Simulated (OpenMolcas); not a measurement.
# Re⁴⁺ among point charges: CASSCF and CASPT2 levels and susceptibility, part 2 of 2

Aim: the splitting of the states of Re⁴⁺ in the field of 4 point charges, its lowest levels with spin-orbit coupling and its magnetic susceptibility.

OpenMolcas 26.06; ANO-RCC-VDZP, DKH2, active space 3 electrons in 5 orbitals (5d), orbitals: per spin and parity. Surroundings: 4 point charges of -0.8 e arranged as a tetrahedron (Td), 2.08 Å from the ion. Earlier steps stand in the parts before.

## 6. CASPT2: IPEA 0.25, imaginary shift 0.1 (closed shells correlated: 4f 5s 5p)

File a.inp:

```
>>> COPY JOB001 $Project.JobIph
&CASPT2
Multistate=10 1 2 3 4 5 6 7 8 9 10
NoMult
Frozen=23
IPEA=0.25
Imaginary=0.1
MaxIter=60
WThr=0.0 0.3 0.05
PrWF=0.5
NoMix
>>> COPY JOB002 $Project.JobIph
&CASPT2
Multistate=40 1 2 3 4 5 6 7 8 9 10 11 12 13 14 15 16 17 18 19 20 21 22
23 24 25 26 27 28 29 30 31 32 33 34 35 36 37 38 39 40
NoMult
Frozen=23
IPEA=0.25
Imaginary=0.1
MaxIter=60
WThr=0.0 0.3 0.05
PrWF=0.5
NoMix
```

Launch:

```console
> OMP_NUM_THREADS=1 MOLCAS_MEM=1689 MOLCAS_PROJECT=a pymolcas a.inp > a.log
```

Output:

```text
Orbital specifications:
      -----------------------

      Symmetry species                           1
                                                 a
      Frozen orbitals                           23
      Inactive orbitals                         11
      Active orbitals                            5
      Secondary orbitals                        29
      Deleted orbitals                           0
      Number of basis functions                 68
Type of calculation                        SS-CASPT2
      Fock operator                              state-specific
      IPEA shift                                 0.25
      Real shift                                 0.00
      Imaginary shift                            0.10
      The input orbitals will be transformed to quasi-canonical
Reference energy:      -16676.6046059694
      E2 (Non-variational):      -0.7326809774
      Shift correction:          -0.0000954899
      E2 (Variational):          -0.7327764673
      Total energy:          -16677.3373824367
      Residual norm:              0.0000000464
      Reference weight:           0.93248
      Contributions to the CASPT2 correlation energy
      Active & Virtual Only:         -0.0088427233
      One Inactive Excited:          -0.1213242397
      Two Inactive Excited:          -0.6025140144
Reference energy:      -16676.6046059694
      E2 (Non-variational):      -0.7329520771
      Shift correction:          -0.0000959602
      E2 (Variational):          -0.7330480373
      Total energy:          -16677.3376540067
      Residual norm:              0.0000000535
      Reference weight:           0.93238
      Contributions to the CASPT2 correlation energy
      Active & Virtual Only:         -0.0089301068
      One Inactive Excited:          -0.1214235193
      Two Inactive Excited:          -0.6025984510
::    CASPT2 Root  1     Total energy: -16677.33738244
::    CASPT2 Root  2     Total energy: -16677.33765401
::    CASPT2 Root  3     Total energy: -16677.33722430
::    CASPT2 Root  4     Total energy: -16677.33154954
::    CASPT2 Root  5     Total energy: -16677.33092877
::    CASPT2 Root  6     Total energy: -16677.33191881
::    CASPT2 Root  7     Total energy: -16677.32157525
::    CASPT2 Root  8     Total energy: -16677.28322754
::    CASPT2 Root  9     Total energy: -16677.28322050
::    CASPT2 Root 10     Total energy: -16677.28316494
Orbital specifications:
      -----------------------

      Symmetry species                           1
                                                 a
      Frozen orbitals                           23
      Inactive orbitals                         11
      Active orbitals                            5
      Secondary orbitals                        29
      Deleted orbitals                           0
      Number of basis functions                 68
Type of calculation                        SS-CASPT2
      Fock operator                              state-specific
      IPEA shift                                 0.25
      Real shift                                 0.00
      Imaginary shift                            0.10
      The input orbitals will be transformed to quasi-canonical
Reference energy:      -16676.5439101567
      E2 (Non-variational):      -0.7367665131
      Shift correction:          -0.0001506479
      E2 (Variational):          -0.7369171610
      Total energy:          -16677.2808273177
      Residual norm:              0.0000000438
      Reference weight:           0.92994
      Contributions to the CASPT2 correlation energy
      Active & Virtual Only:         -0.0119412268
      One Inactive Excited:          -0.1205630402
      Two Inactive Excited:          -0.6042622461
Reference energy:      -16676.5439101567
      E2 (Non-variational):      -0.7365976809
      Shift correction:          -0.0001266034
      E2 (Variational):          -0.7367242842
      Total energy:          -16677.2806344409
      Residual norm:              0.0000000442
      Reference weight:           0.93049
      Contributions to the CASPT2 correlation energy
      Active & Virtual Only:         -0.0117834606
      One Inactive Excited:          -0.1205523450
      Two Inactive Excited:          -0.6042618752
::    CASPT2 Root  1     Total energy: -16677.28082732
::    CASPT2 Root  2     Total energy: -16677.28063444
::    CASPT2 Root  3     Total energy: -16677.27943074
::    CASPT2 Root  4     Total energy: -16677.27960485
::    CASPT2 Root  5     Total energy: -16677.27953203
::    CASPT2 Root  6     Total energy: -16677.27807045
::    CASPT2 Root  7     Total energy: -16677.27808862
::    CASPT2 Root  8     Total energy: -16677.27825020
::    CASPT2 Root  9     Total energy: -16677.27572779
::    CASPT2 Root 10     Total energy: -16677.26828333
::    CASPT2 Root 11     Total energy: -16677.26801738
::    CASPT2 Root 12     Total energy: -16677.26817749
::    CASPT2 Root 13     Total energy: -16677.25760188
::    CASPT2 Root 14     Total energy: -16677.25758863
::    CASPT2 Root 15     Total energy: -16677.25756097
::    CASPT2 Root 16     Total energy: -16677.25816862
::    CASPT2 Root 17     Total energy: -16677.25809612
::    CASPT2 Root 18     Total energy: -16677.25808744
::    CASPT2 Root 19     Total energy: -16677.25474062
::    CASPT2 Root 20     Total energy: -16677.25488279
::    CASPT2 Root 21     Total energy: -16677.25246261
::    CASPT2 Root 22     Total energy: -16677.25261620
::    CASPT2 Root 23     Total energy: -16677.25254387
::    CASPT2 Root 24     Total energy: -16677.25503133
::    CASPT2 Root 25     Total energy: -16677.25460763
::    CASPT2 Root 26     Total energy: -16677.25256853
::    CASPT2 Root 27     Total energy: -16677.25250070
::    CASPT2 Root 28     Total energy: -16677.25247263
::    CASPT2 Root 29     Total energy: -16677.21116509
::    CASPT2 Root 30     Total energy: -16677.21117693
```

This run: 20 s of run time, 1 thread of Intel Xeon Platinum 8488C (Sapphire Rapids), shared host.

SS-CASPT2: lowest energy less the reference's lowest, -0.7328 hartree; reference weights 0.921 to 0.933.

Spin-free states, with their symmetry labels:

```tsv
state	degeneracy	E (cm-1)	free-ion L (%)
4T1	3	0	F (100)
4T2	3	1307	F (100)
4A2	1	3478	F (100)
4T1	3	11899	P (100)
2E	2	12442	G (79)
2T2	3	12707	G (97)
2T1	3	13011	G (89)
2A1	1	13540	G (100)
2T1	3	15201	P (66)
2T2	3	17405	H (85)
2T1	3	17522	H (93)
2E	2	18129	D (92)
2E	2	18130	H (86)
2T1	3	18629	H (63)
2T2	3	18635	D (84)
2T1	3	27708	F (99)
2T2	3	27828	F (99)
2A2	1	28099	F (100)
2T2	3	43832	D (99)
2E	2	44135	D (100)
```

With spin-orbit coupling:

```csv
E (cm-1),Degeneracy,Label,2S+1,g
0,4,Γ8,4,
5150,2,Γ7,4,1.92 1.92 1.92
5910,4,Γ8,4,
10150,2,Γ7,4,3.75 3.75 3.75
10340,4,Γ8,4,
10390,2,Γ6,4,2.44 2.44 2.44
12950,2,Γ6,4,4.17 4.17 4.17
13060,4,Γ8,4,
14200,4,Γ8,4,
14410,4,Γ8,4,
16050,2,Γ6,4,2.13 2.13 2.13
21040,2,Γ7,2,2.81 2.81 2.81
21190,4,Γ8,2,
21450,2,Γ6,2,0.28 0.28 0.28
22220,2,Γ6,2,1.96 1.96 1.96
22260,4,Γ8,2,
23050,2,Γ7,4,2.59 2.59 2.59
23060,4,Γ8,4,
23410,4,Γ8,2,
26290,4,Γ8,2,
27530,2,Γ6,2,1.29 1.29 1.29
29750,4,Γ8,2,
30090,2,Γ6,2,3.85 3.85 3.85
30130,4,Γ8,2,
```

Powder χT (cm³ K/mol): 0.10 at 2 K, 0.10 at 5 K, 0.10 at 10 K, 0.10 at 20 K, 0.11 at 50 K, 0.11 at 100 K, 0.11 at 150 K, 0.12 at 200 K, 0.12 at 250 K, 0.12 at 300 K.

A ligand-field fit to the states below 45000 cm-1 gives 10Dq = -1839 cm-1, B = 723 cm-1 and C = 3135 cm-1 (C/B = 4.33), with a deviation of 404 cm-1.

## 7. The methods side by side

A. CASSCF
B. SS-CASPT2, IPEA 0.25, imaginary shift 0.1 (closed shells correlated: 4f 5s 5p)

```tsv
method	ground state	first state of that spin (cm-1)	first gap with spin-orbit (cm-1)	χT at 300 K
A	4T1	4T2 1520	4905.3	0.12
B	4T1	4T2 1307	5146.6	0.12
```

## 8. Summary of results

This closing draws on all 2 parts.

```
                                            quantity                                                                           value
                                              method  SS-CASPT2, IPEA 0.25, imaginary shift 0.1 (closed shells correlated: 4f 5s 5p)
                              spin-free ground state                                                 4T1, 3-fold in its orbital part
first state of the same spin within the active space                                                                4T2 at 1310 cm⁻¹
                                        lowest level                                                                       4-fold Γ8
                                          next level                                                                     5146.6 cm⁻¹
                                         χT at 300 K                                                                  0.12 cm³ K/mol
                           effective moment at 300 K                                                                         1.00 μB
```

Cost by method:

```tsv
method	time of its own steps	time with the reference
A. CASSCF	16 s	16 s
B. SS-CASPT2, IPEA 0.25, imaginary shift 0.1, +4f 5s 5p	20 s	36 s
```

Times are of one thread on a shared host.

In words: The spin-free ground state (4T1) comes to 100 % from free-ion F terms and keeps the highest spin of the shell. χT at 300 K is 0.12, against 1.88 cm³ K/mol for the spin alone, so spin-orbit coupling lowers it. A ligand-field fit to the states below 45000 cm-1 gives 10Dq = -1839 cm-1, B = 723 cm-1 and C = 3135 cm-1 (C/B = 4.33), with a deviation of 404 cm-1. CASPT2 does not keep the components of a term degenerate, and the means are used. The field of point charges can differ much from that of real complexes. Point charges carry no covalency, so the field is a model and not that of real ligands.
